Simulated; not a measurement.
Nb2CN: single point with PBE

Nb2CN:

```
CELL_PARAMETERS angstrom
1.58842 0.91707 5.18997
-1.58842 0.91707 5.18997
0.00000 -1.83414 5.18997
ATOMIC_POSITIONS crystal
Nb 0.23468 0.27258 0.26220
Nb 0.74645 0.74832 0.73424
N 0.50571 0.49962 0.49227
C 0.00494 0.01355 0.99256
```

The cell comes from a database or a generator and needn't be the stable form of this composition.

The cell isn't the ideal one: atoms moved at random, drawn with an rms of 0.05 Å.

```
Program             : unnamed code
Task                : single point
Functional          : PBE
Potentials or basis : built-in PAW
Cutoff              : 420 eV (not typed: the program's choice for these potentials)
k mesh              : 10 × 10 × 10
Occupations         : fermi-dirac, width 0.05 eV
Spin                : no spin polarisation
```

```yaml
Pressure: -4.4 GPa
Largest_force: 0.993 eV/Å
Band_gap_on_the_k_mesh: none (metal or under the smearing width)
```

Forces in eV/Å, atoms in the order of the input:
```
Nb   0.449  0.403  0.071
Nb  -0.048  0.064  0.525
N   -0.224 -0.044  0.285
C   -0.177 -0.422 -0.881
```

Stress tensor (GPa, compression positive):
```
-4.89 -0.60 -1.76
-0.60 -4.20 -1.15
-1.76 -1.15 -3.98
```

Levels at points of the mesh, in eV from the Fermi level:
| k point | band 15 | band 16 | band 17 | band 18 | band 19 | band 20 |
| --- | --- | --- | --- | --- | --- | --- |
| (0.00, 0.00, 0.00) | -1.95 | -1.90 | -1.52 | -1.36 | -1.23 | 0.24 |
| (0.00, 0.00, -0.50) | -4.47 | -4.30 | -1.87 | 0.13 | 1.98 | 2.45 |
| (0.00, -0.50, 0.00) | -4.48 | -4.31 | -1.88 | 0.15 | 1.98 | 2.44 |
| (0.00, -0.50, -0.50) | -4.24 | -2.70 | -2.53 | 1.66 | 1.86 | 1.99 |
| (-0.50, 0.00, 0.00) | -4.54 | -4.36 | -2.07 | 0.41 | 1.95 | 2.52 |
| (-0.50, 0.00, -0.50) | -4.32 | -2.65 | -2.42 | 1.66 | 1.83 | 1.94 |
| (-0.50, -0.50, 0.00) | -4.31 | -2.63 | -2.42 | 1.64 | 1.86 | 1.93 |
| (-0.50, -0.50, -0.50) | -4.27 | -4.22 | -0.74 | -0.60 | -0.08 | 0.54 |

Wall time 25 s on 2 threads of Intel(R) Xeon(R) Processor @ 2.70GHz, with other jobs on the host, peak memory 0.76 GiB.

Caveat: the pressure holds a Pulay correction of +0.3 GPa for the finite cutoff.
